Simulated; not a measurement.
**C2H4AlFO: a spread of methods and bases**

How do the results and run time of C2H4AlFO respond when the settings are drawn wide?

The runs use an electronic-structure code, Gaussian basis; the settings change from run to run.

### Step 1. The molecule

The structure was relaxed beforehand with PBE0-D4 in a triple-zeta def2 set.

9 atoms, charge 0, spin multiplicity 1.

Atoms are counted from 1 here; the program's logs count them from 0.

Bond lengths: C1–C2 1.325 Å, C1–H6 1.083 Å, C1–H7 1.081 Å, C2–O3 1.346 Å, C2–H8 1.090 Å, O3–Al4 1.684 Å, Al4–F5 1.640 Å, Al4–H9 1.565 Å. Angles: C2–C1–H6 121.4°, C2–C1–H7 119.7°, H6–C1–H7 119.0°, C1–C2–O3 123.2°, C1–C2–H8 121.1°, O3–C2–H8 115.7°, C2–O3–Al4 137.8°, O3–Al4–F5 116.4°, O3–Al4–H9 123.2°, F5–Al4–H9 120.5°.

### Step 2. wB97X-V/6-31G

in.yaml reads:

```yaml
crystal:
  periodic: [false, false, false]
  atoms:
    - {symbol: C, position_ang: [-1.562005, -0.360051, 1.103917]}
    - {symbol: C, position_ang: [-0.727965, -0.312915, 0.075523]}
    - {symbol: O, position_ang: [0.490342, 0.256491, 0.139592]}
    - {symbol: Al, position_ang: [1.800789, 0.519330, -0.884818]}
    - {symbol: F, position_ang: [3.087581, 1.301591, -0.234975]}
    - {symbol: H, position_ang: [-1.297747, 0.065261, 2.064123]}
    - {symbol: H, position_ang: [-2.527691, -0.832213, 0.988547]}
    - {symbol: H, position_ang: [-0.999019, -0.743141, -0.888808]}
    - {symbol: H, position_ang: [1.824317, 0.059246, -2.380301]}
basis:
  gaussian: {orbitals: 6-31G}
hamiltonian: {xc: {name: wB97X-V}}
output: {forces: true}
```

Run with:

```bash
$ dft run in.yaml --threads 2 --pin off --events-out ev --progress --plain --max-ram 4352MiB
```

Log, cut to the lines that bear on the results:

```text
Functional definition: wB97X-V
  name "wB97X-V"
  cite "Mardirossian & Head-Gordon, Phys. Chem. Chem. Phys. 16, 9904 (2014) doi:10.1039/C3CP54374A"
  cite "Becke, J. Chem. Phys. 107, 8554 (1997) doi:10.1063/1.475007"
  cite "Vydrov & Van Voorhis, J. Chem. Phys. 133, 244103 (2010) doi:10.1063/1.3521275"
[...]
      + integral(e_c_pw_opposite_spin*poly(b97_u_opposite, cos0, cos1)) + vv10(b, c)
675 factors; integrals over basis functions are off by at most 2.5e-4 eV
273 factors; integrals over basis functions are off by at most 4.5e-6 eV
[...]
mean field -13495.79692325 eV, -495.9613891498 hartree, gradient 6.3e-5 eV, S^2 0.000000; 0 other end points of the search recorded, 0 dependent functions left out
[...]
reference -13495.79692098 eV, -495.9613890663 hartree; 23, 23 occupied and 34, 34 virtual orbitals, 675 factors
Total energy: -13495.79692098 eV, -495.9613890663 hartree
Atom 0 at    -1.562005    -0.360051     1.103917 Å, force    -0.307539    -0.046052     0.298423 eV/Å
Atom 1 at    -0.727965    -0.312915     0.075523 Å, force    -0.944258    -0.447497    -0.073121 eV/Å
Atom 2 at     0.490342     0.256491     0.139592 Å, force     0.340662     0.215709     0.202987 eV/Å
Atom 3 at     1.800789     0.519330    -0.884818 Å, force    -0.507197    -0.521215    -0.947571 eV/Å
Atom 4 at     3.087581     1.301591    -0.234975 Å, force     1.555147     0.921172     0.713160 eV/Å
Atom 5 at    -1.297747     0.065261     2.064123 Å, force     0.012777     0.026493     0.060802 eV/Å
Atom 6 at    -2.527691    -0.832213     0.988547 Å, force    -0.136896    -0.040994     0.062571 eV/Å
Atom 7 at    -0.999019    -0.743141    -0.888808 Å, force    -0.007279    -0.032663    -0.093563 eV/Å
Atom 8 at     1.824317     0.059246    -2.380301 Å, force    -0.005417    -0.074954    -0.223688 eV/Å
Dipole moment:    -0.271096    -0.247051    -0.391057 e Å
```

It took 6 s on 2 threads of Arm Neoverse V2, shared host.

Largest force 1.943 eV/Å, dipole 2.58 D.

### Step 3. HSE06/x2c-TZVPPall

Options: charge -1, multiplicity 2, restricted open-shell orbitals, density fitting with def2-universal-jkfit.

in.yaml, as its differences from that of step 2:

```diff
@@ -13,4 +13,6 @@
 basis:
-  gaussian: {orbitals: 6-31G}
-hamiltonian: {xc: {name: wB97X-V}}
+  gaussian: {orbitals: x2c-TZVPPall, fitting: {mean_field: def2-universal-jkfit}}
+total_charge: -1
+magnetization: {spin_polarized: false, initial_magnetization: 1}
+hamiltonian: {xc: {name: HSE06}}
 output: {forces: true}
```

Same command.

Log, cut to the lines that bear on the results:

```text
Functional definition: HSE06
  name "HSE06"
  cite "Heyd, Scuseria & Ernzerhof, J. Chem. Phys. 118, 8207 (2003) doi:10.1063/1.1564060"
  cite "Krukau, Vydrov, Izmaylov & Scuseria, J. Chem. Phys. 125, 224106 (2006) doi:10.1063/1.2404663"
  cite "Heyd & Scuseria, J. Chem. Phys. 120, 7274 (2004) doi:10.1063/1.1668634"
  cite "Ernzerhof & Perdew, J. Chem. Phys. 109, 3313 (1998) doi:10.1063/1.476928"
  cite "Perdew, Burke & Ernzerhof, Phys. Rev. Lett. 77, 3865 (1996) doi:10.1103/PhysRevLett.77.3865"
  parent pbe
[...]
  # The whole range is PBE's own exchange, as in plane waves. The composition of these papers is wPBEh.
[...]
504 factors; integrals over basis functions are off by at most 1.7e0 eV
504 factors; integrals over basis functions are off by at most 1.8e-7 eV
[...]
Total energy: -13510.55637206 eV, -496.5037888893 hartree
Relativity: scalar
Atom 0 at    -1.562005    -0.360051     1.103917 Å, force    -0.646763    -0.121813     0.535776 eV/Å
Atom 1 at    -0.727965    -0.312915     0.075523 Å, force     2.044345     0.834536    -0.278449 eV/Å
Atom 2 at     0.490342     0.256491     0.139592 Å, force    -2.596685    -0.854317     0.968378 eV/Å
Atom 3 at     1.800789     0.519330    -0.884818 Å, force     0.356805    -0.404864    -1.701226 eV/Å
Atom 4 at     3.087581     1.301591    -0.234975 Å, force     0.947700     0.660688     0.719858 eV/Å
Atom 5 at    -1.297747     0.065261     2.064123 Å, force     0.002566    -0.002044    -0.013953 eV/Å
Atom 6 at    -2.527691    -0.832213     0.988547 Å, force    -0.049784    -0.014440     0.025745 eV/Å
Atom 7 at    -0.999019    -0.743141    -0.888808 Å, force    -0.018605    -0.022489    -0.042817 eV/Å
Atom 8 at     1.824317     0.059246    -2.380301 Å, force    -0.039579    -0.075257    -0.213313 eV/Å
Dipole moment:    -0.712256    -0.172023     0.452170 e Å
```

Wall time 18 s (2 threads of Arm Neoverse V2, shared host); peak memory 0.78 GiB.

Largest force 2.900 eV/Å.

### Step 4. B97M-V/6-31G

Options: charge +1, multiplicity 2, a point charge of 0.50 e beside it, high accuracy.

in.yaml, as its differences from that of step 3:

```diff
@@ -13,6 +13,6 @@
 basis:
-  gaussian: {orbitals: x2c-TZVPPall, fitting: {mean_field: def2-universal-jkfit}}
-total_charge: -1
-magnetization: {spin_polarized: false, initial_magnetization: 1}
-hamiltonian: {xc: {name: HSE06}}
-output: {forces: true}
+  gaussian: {orbitals: 6-31G, point_charges: [{charge: 0.50, position_ang: [6.053, 0.497, -0.012]}]}
+total_charge: 1
+magnetization: {spin_polarized: true, initial_magnetization: 1}
+hamiltonian: {xc: {name: B97M-V}}
+accuracy: high
```

Launched as before.

Log, cut to the lines that bear on the results:

```text
Functional definition: B97M-V
  name "B97M-V"
  cite "Mardirossian & Head-Gordon, J. Chem. Phys. 142, 074111 (2015) doi:10.1063/1.4907719"
  cite "Becke, J. Chem. Phys. 107, 8554 (1997) doi:10.1063/1.475007"
  cite "Vydrov & Van Voorhis, J. Chem. Phys. 133, 244103 (2010) doi:10.1063/1.3521275"
  # Of w^i u^j: cxij and so on, Table III.
[...]
  gx(w, u) = cx00 + cx01*u + cx02*u^2 + (cx10 + cx11*u)*w
  gss(w, u) = css00 + css02*u^2 + css10*w + (css32*w^3 + css42*w^4)*u^2
  gos(w, u) = cos00 + cos01*u + cos03*u^3 + cos10*w + cos32*w^3*u^2
[...]
      + integral(e_c_pw_mod_opposite_spin*gos(b97_w_opposite, b97_u_opposite)) + vv10(b, c)
1373 factors; integrals over basis functions are off by at most 4.7e-9 eV
[...]
mean field -13486.26915534 eV, -495.6112501372 hartree, gradient 6.5e-8 eV, S^2 0.753340; 1 other end points of the search recorded, 0 dependent functions left out
reference -13486.26916224 eV, -495.6112503909 hartree; 23, 22 occupied and 34, 35 virtual orbitals, 1373 factors
Total energy: -13486.26916224 eV, -495.6112503909 hartree
```

It took 37 s on 2 threads of Arm Neoverse V2, shared host; peak memory 0.9 GiB.

⟨S²⟩ 0.753.

### Step 5. SPW92/STO-3G

This run has high accuracy.

in.yaml, as its differences from that of step 4:

```diff
@@ -13,6 +13,5 @@
 basis:
-  gaussian: {orbitals: 6-31G, point_charges: [{charge: 0.50, position_ang: [6.053, 0.497, -0.012]}]}
-total_charge: 1
-magnetization: {spin_polarized: true, initial_magnetization: 1}
-hamiltonian: {xc: {name: B97M-V}}
+  gaussian: {orbitals: STO-3G}
+hamiltonian: {xc: {name: SPW92}}
 accuracy: high
+output: {forces: true}
```

Launched as before.

Log, cut to the lines that bear on the results:

```text
Functional definition: SPW92
  name "SPW92"
  cite "Dirac, Proc. Camb. Phil. Soc. 26, 376 (1930) doi:10.1017/S0305004100016108"
  cite "Slater, Phys. Rev. 81, 385 (1951) doi:10.1103/PhysRev.81.385"
  cite "Perdew & Wang, Phys. Rev. B 45, 13244 (1992) doi:10.1103/PhysRevB.45.13244"
[...]
645 factors; integrals over basis functions are off by at most 3.8e-8 eV
[...]
mean field -13245.44416388 eV, -486.7610949383 hartree, gradient 7.0e-8 eV, S^2 0.000000; 0 other end points of the search recorded, 0 dependent functions left out
[...]
reference -13245.44416622 eV, -486.7610950239 hartree; 23, 23 occupied and 10, 10 virtual orbitals, 645 factors
Total energy: -13245.44416622 eV, -486.7610950239 hartree
Atom 0 at    -1.562005    -0.360051     1.103917 Å, force    -0.879052    -0.124423     0.856612 eV/Å
Atom 1 at    -0.727965    -0.312915     0.075523 Å, force     1.253909     0.205854    -1.127686 eV/Å
Atom 2 at     0.490342     0.256491     0.139592 Å, force     1.137009     0.787603     0.872082 eV/Å
Atom 3 at     1.800789     0.519330    -0.884818 Å, force     0.214775    -0.372491    -1.494003 eV/Å
Atom 4 at     3.087581     1.301591    -0.234975 Å, force    -0.685677    -0.305828     0.006513 eV/Å
Atom 5 at    -1.297747     0.065261     2.064123 Å, force     0.048488     0.160985     0.432291 eV/Å
Atom 6 at    -2.527691    -0.832213     0.988547 Å, force    -0.482273    -0.198189     0.058107 eV/Å
Atom 7 at    -0.999019    -0.743141    -0.888808 Å, force    -0.517480    -0.492668    -0.813205 eV/Å
Atom 8 at     1.824317     0.059246    -2.380301 Å, force    -0.089699     0.339157     1.209289 eV/Å
Dipole moment:     0.191917     0.012797    -0.228371 e Å
```

Wall time 1.1 s (2 threads of Arm Neoverse V2, shared host).

Largest force 1.699 eV/Å, dipole 1.43 D.

### Step 6. PBE0-DH/6-31G

in.yaml, as its differences from that of step 5:

```diff
@@ -13,5 +13,3 @@
 basis:
-  gaussian: {orbitals: STO-3G}
-hamiltonian: {xc: {name: SPW92}}
-accuracy: high
-output: {forces: true}
+  gaussian: {orbitals: 6-31G}
+hamiltonian: {xc: {name: PBE0-DH}}
```

The command is unchanged.

Log, cut to the lines that bear on the results:

```text
Functional definition: PBE0-DH
  name "PBE0-DH"
  cite "Brémond & Adamo, J. Chem. Phys. 135, 024106 (2011) doi:10.1063/1.3604569"
  cite "Perdew, Burke & Ernzerhof, Phys. Rev. Lett. 77, 3865 (1996) doi:10.1103/PhysRevLett.77.3865"
[...]
675 factors; integrals over basis functions are off by at most 2.5e-4 eV
[...]
mean field -13484.35924929 eV, -495.5410623844 hartree, gradient 3.6e-6 eV, S^2 0.000000; 0 other end points of the search recorded, 0 dependent functions left out
9 core orbitals not correlated: weight in the atoms' cores, before any rotation towards them, 1.000 or more for the frozen orbitals, at most 0.000 for the correlated occupied ones
reference -13484.35927168 eV, -495.5410632071 hartree; 14, 14 occupied and 34, 34 virtual orbitals, 675 factors
second order -15.69719726 eV of doubles, -0.00000000 eV of singles
Total energy: -13486.32142133 eV, -495.6131708771 hartree
```

Run time: 1.4 s. Hardware: 2 threads of Arm Neoverse V2, shared host.

### Step 7. r2SCAN0/def2-mTZVPP

Options: charge +1, multiplicity 2, restricted open-shell orbitals, atoms shaken by 0.03 Å, high accuracy.

in.yaml reads:

```yaml
crystal:
  periodic: [false, false, false]
  atoms:
    - {symbol: C, position_ang: [-1.591283, -0.364307, 1.146702]}
    - {symbol: C, position_ang: [-0.705656, -0.301056, 0.078321]}
    - {symbol: O, position_ang: [0.482408, 0.231000, 0.164334]}
    - {symbol: Al, position_ang: [1.737322, 0.532755, -0.878102]}
    - {symbol: F, position_ang: [3.131624, 1.276656, -0.244372]}
    - {symbol: H, position_ang: [-1.305856, 0.019622, 2.088101]}
    - {symbol: H, position_ang: [-2.518686, -0.800376, 0.972435]}
    - {symbol: H, position_ang: [-0.993112, -0.692865, -0.895559]}
    - {symbol: H, position_ang: [1.833557, 0.075630, -2.358965]}
basis:
  gaussian: {orbitals: def2-mTZVPP}
total_charge: 1
magnetization: {spin_polarized: false, initial_magnetization: 1}
hamiltonian: {xc: {name: r2SCAN0}}
accuracy: high
output: {forces: true}
```

Same command.

Log, cut to the lines that bear on the results:

```text
Functional definition: r2SCAN0
  name "r2SCAN0"
  cite "Bursch, Neugebauer, Ehlert & Grimme, J. Chem. Phys. 156, 134105 (2022) doi:10.1063/5.0086040"
  cite "Furness, Kaplan, Ning, Perdew & Sun, J. Phys. Chem. Lett. 11, 8208 (2020) doi:10.1021/acs.jpclett.0c02405"
  cite "Furness, Kaplan, Ning, Perdew & Sun, J. Phys. Chem. Lett. 11, 9248 (2020) doi:10.1021/acs.jpclett.0c03077"
  parent r2scan
[...]
2662 factors; integrals over basis functions are off by at most 9.0e-9 eV
[...]
mean field -13490.80787494 eV, -495.7780450062 hartree, gradient 7.8e-8 eV, S^2 0.750000; 1 other end points of the search recorded, 0 dependent functions left out
[...]
reference -13490.80787768 eV, -495.7780451068 hartree; 23, 22 occupied and 105, 106 virtual orbitals, 2662 factors
Total energy: -13490.80787768 eV, -495.7780451068 hartree
Atom 0 at    -1.591283    -0.364307     1.146702 Å, force     1.254741     0.407338    -0.213999 eV/Å
Atom 1 at    -0.705656    -0.301056     0.078321 Å, force     2.128648     0.749772    -0.842380 eV/Å
Atom 2 at     0.482408     0.231000     0.164334 Å, force    -4.363339    -1.302615     2.067245 eV/Å
Atom 3 at     1.737322     0.532755    -0.878102 Å, force     5.063224     1.520422    -1.571270 eV/Å
Atom 4 at     3.131624     1.276656    -0.244372 Å, force    -2.127708    -0.913361    -0.440943 eV/Å
Atom 5 at    -1.305856     0.019622     2.088101 Å, force     0.132120     0.328287     0.940424 eV/Å
Atom 6 at    -2.518686    -0.800376     0.972435 Å, force    -1.546371    -0.661502    -0.067513 eV/Å
Atom 7 at    -0.993112    -0.692865    -0.895559 Å, force    -0.051452    -0.048290     0.022228 eV/Å
Atom 8 at     1.833557     0.075630    -2.358965 Å, force    -0.489863    -0.080052     0.106207 eV/Å
Dipole moment:    -1.724761    -0.629042     0.191073 e Å
```

It took 25 s on 2 threads of Arm Neoverse V2, shared host; peak memory 0.84 GiB.

Largest force 5.515 eV/Å.

### Step 8. PBE0-DH/def2-TZVPP

in.yaml reads:

```yaml
crystal:
  periodic: [false, false, false]
  atoms:
    - {symbol: C, position_ang: [-1.562005, -0.360051, 1.103917]}
    - {symbol: C, position_ang: [-0.727965, -0.312915, 0.075523]}
    - {symbol: O, position_ang: [0.490342, 0.256491, 0.139592]}
    - {symbol: Al, position_ang: [1.800789, 0.519330, -0.884818]}
    - {symbol: F, position_ang: [3.087581, 1.301591, -0.234975]}
    - {symbol: H, position_ang: [-1.297747, 0.065261, 2.064123]}
    - {symbol: H, position_ang: [-2.527691, -0.832213, 0.988547]}
    - {symbol: H, position_ang: [-0.999019, -0.743141, -0.888808]}
    - {symbol: H, position_ang: [1.824317, 0.059246, -2.380301]}
basis:
  gaussian: {orbitals: def2-TZVPP}
hamiltonian: {xc: {name: PBE0-DH}}
```

The command is unchanged.

Log, cut to the lines that bear on the results:

```text
Functional definition: PBE0-DH
  name "PBE0-DH"
  cite "Brémond & Adamo, J. Chem. Phys. 135, 024106 (2011) doi:10.1063/1.3604569"
  cite "Perdew, Burke & Ernzerhof, Phys. Rev. Lett. 77, 3865 (1996) doi:10.1103/PhysRevLett.77.3865"
[...]
1356 factors; integrals over basis functions are off by at most 1.3e-3 eV
[...]
mean field -13490.85149477 eV, -495.7796480053 hartree, gradient 7.6e-6 eV, S^2 0.000000; 0 other end points of the search recorded, 0 dependent functions left out
9 core orbitals not correlated: weight in the atoms' cores, before any rotation towards them, 1.000 or more for the frozen orbitals, at most 0.000 for the correlated occupied ones
reference -13490.85151750 eV, -495.7796488407 hartree; 14, 14 occupied and 199, 199 virtual orbitals, 1356 factors
second order -29.09649168 eV of doubles, -0.00000000 eV of singles
Total energy: -13494.48857896 eV, -495.9133083840 hartree
```

Run time: 5.5 s. Hardware: 2 threads of Arm Neoverse V2, shared host; peak memory 0.49 GiB.

### Step 9. SPW92/def2-mTZVP

This run has finite nuclei.

in.yaml, as its differences from that of step 8:

```diff
@@ -13,3 +13,4 @@
 basis:
-  gaussian: {orbitals: def2-TZVPP}
-hamiltonian: {xc: {name: PBE0-DH}}
+  gaussian: {orbitals: def2-mTZVP, nuclear_model: gaussian}
+hamiltonian: {xc: {name: SPW92}}
+output: {forces: true}
```

The command is unchanged.

Log, cut to the lines that bear on the results:

```text
Functional definition: SPW92
  name "SPW92"
  cite "Dirac, Proc. Camb. Phil. Soc. 26, 376 (1930) doi:10.1017/S0305004100016108"
  cite "Slater, Phys. Rev. 81, 385 (1951) doi:10.1103/PhysRev.81.385"
  cite "Perdew & Wang, Phys. Rev. B 45, 13244 (1992) doi:10.1103/PhysRevB.45.13244"
[...]
1070 factors; their error is unknown
[...]
mean field -13424.48944759 eV, -493.3408877532 hartree, gradient 3.1e-5 eV, S^2 0.000000; 0 other end points of the search recorded, 0 dependent functions left out
[...]
reference -13424.48949216 eV, -493.3408893912 hartree; 23, 23 occupied and 92, 92 virtual orbitals, 1070 factors
Total energy: -13424.48949216 eV, -493.3408893912 hartree
Atom 0 at    -1.562005    -0.360051     1.103917 Å, force     0.165276     0.011633    -0.190964 eV/Å
Atom 1 at    -0.727965    -0.312915     0.075523 Å, force     0.163004     0.142833     0.213646 eV/Å
Atom 2 at     0.490342     0.256491     0.139592 Å, force    -0.059571     0.009118     0.121306 eV/Å
Atom 3 at     1.800789     0.519330    -0.884818 Å, force    -0.026412    -0.004397     0.011135 eV/Å
Atom 4 at     3.087581     1.301591    -0.234975 Å, force     0.066493     0.048331     0.061328 eV/Å
Atom 5 at    -1.297747     0.065261     2.064123 Å, force     0.098295     0.148452     0.323439 eV/Å
Atom 6 at    -2.527691    -0.832213     0.988547 Å, force    -0.336559    -0.158775    -0.023643 eV/Å
Atom 7 at    -0.999019    -0.743141    -0.888808 Å, force    -0.079061    -0.148844    -0.355772 eV/Å
Atom 8 at     1.824317     0.059246    -2.380301 Å, force     0.008534    -0.048352    -0.160474 eV/Å
Dipole moment:    -0.206861    -0.183100    -0.281358 e Å
```

Run time: 0.95 s. Hardware: 2 threads of Arm Neoverse V2, shared host.

Largest force 0.394 eV/Å, dipole 1.89 D.

### Step 10. wB97X-V/ANO-RCC-VTZP

in.yaml, as its differences from that of step 9:

```diff
@@ -13,4 +13,4 @@
 basis:
-  gaussian: {orbitals: def2-mTZVP, nuclear_model: gaussian}
-hamiltonian: {xc: {name: SPW92}}
+  gaussian: {orbitals: ANO-RCC-VTZP}
+hamiltonian: {xc: {name: wB97X-V}}
 output: {forces: true}
```

Launched as before.

Log, cut to the lines that bear on the results:

```text
Functional definition: wB97X-V
  name "wB97X-V"
  cite "Mardirossian & Head-Gordon, Phys. Chem. Chem. Phys. 16, 9904 (2014) doi:10.1039/C3CP54374A"
  cite "Becke, J. Chem. Phys. 107, 8554 (1997) doi:10.1063/1.475007"
  cite "Vydrov & Van Voorhis, J. Chem. Phys. 133, 244103 (2010) doi:10.1063/1.3521275"
[...]
      + integral(e_c_pw_opposite_spin*poly(b97_u_opposite, cos0, cos1)) + vv10(b, c)
1463 factors; their error is unknown
367 factors; integrals over basis functions are off by at most 1.5e-5 eV
[...]
mean field -13519.31106317 eV, -496.8255178533 hartree, gradient 2.6e-5 eV, S^2 0.000000; 0 other end points of the search recorded, 0 dependent functions left out
[...]
reference -13519.31106009 eV, -496.8255177400 hartree; 23, 23 occupied and 187, 187 virtual orbitals, 1463 factors
Total energy: -13519.31106009 eV, -496.8255177400 hartree
Relativity: scalar
Atom 0 at    -1.562005    -0.360051     1.103917 Å, force     0.000094     0.000137     0.008376 eV/Å
Atom 1 at    -0.727965    -0.312915     0.075523 Å, force    -0.390548    -0.179957    -0.016732 eV/Å
Atom 2 at     0.490342     0.256491     0.139592 Å, force     0.233432     0.145574     0.135478 eV/Å
Atom 3 at     1.800789     0.519330    -0.884818 Å, force    -0.154712    -0.167355    -0.325940 eV/Å
Atom 4 at     3.087581     1.301591    -0.234975 Å, force     0.309386     0.186208     0.154076 eV/Å
Atom 5 at    -1.297747     0.065261     2.064123 Å, force     0.013562     0.011203     0.012115 eV/Å
Atom 6 at    -2.527691    -0.832213     0.988547 Å, force    -0.019412    -0.011234    -0.009603 eV/Å
Atom 7 at    -0.999019    -0.743141    -0.888808 Å, force     0.009312     0.001161    -0.010863 eV/Å
Atom 8 at     1.824317     0.059246    -2.380301 Å, force    -0.001114     0.014262     0.053094 eV/Å
Dipole moment:    -0.181017    -0.171768    -0.281831 e Å
```

It took 23 s on 2 threads of Arm Neoverse V2, shared host; peak memory 0.88 GiB.

Largest force 0.430 eV/Å, dipole 1.81 D.

### Step 11. The runs in one table

| level | charge | multiplicity | geometry | functions | energy (eV) | time |
| --- | --- | --- | --- | --- | --- | --- |
| wB97X-V/6-31G | 0 | 1 | relaxed | 57 | -13495.797 | 6 s |
| HSE06/x2c-TZVPPall | -1 | 2 | relaxed | 222 | -13510.556 | 18 s |
| B97M-V/6-31G | 1 | 2 | relaxed, point charge | 57 | -13486.269 | 37 s |
| SPW92/STO-3G | 0 | 1 | relaxed | 33 | -13245.444 | 1.1 s |
| PBE0-DH/6-31G | 0 | 1 | relaxed | 57 | -13486.321 | 1.4 s |
| r2SCAN0/def2-mTZVPP | 1 | 2 | shaken | 128 | -13490.808 | 25 s |
| PBE0-DH/def2-TZVPP | 0 | 1 | relaxed | 222 | -13494.489 | 5.5 s |
| SPW92/def2-mTZVP | 0 | 1 | relaxed | 115 | -13424.489 | 0.95 s |
| wB97X-V/ANO-RCC-VTZP | 0 | 1 | relaxed | 210 | -13519.311 | 23 s |

### Step 12. What came out

| quantity | value |
| --- | --- |
| runs | 9 |
| quickest | SPW92/def2-mTZVP, 0.95 s |
| slowest | B97M-V/6-31G, 37 s |
| spread of total energies, same state and geometry | 273.9 eV |
| dipole, same state and geometry | 1.43 to 2.58 D |

**Reading.** B97M-V/6-31G took 39 times as long as SPW92/def2-mTZVP. The jobs differ in tasks and options as well as level. The totals spread over 274 eV; they can't be compared across methods or bases. Some of these runs are scalar-relativistic and others not, which shifts the totals of all-electron atoms past neon by eV; core potentials, where a basis has them, take the core out of the total altogether. At the PBE0-D4/def2-TZVP geometry and in the same state, runs without warnings or point charges leave forces up to 1.94 eV/Å (wB97X-V/6-31G). At that geometry and state the dipole changes by 80 % between the lowest and highest value.
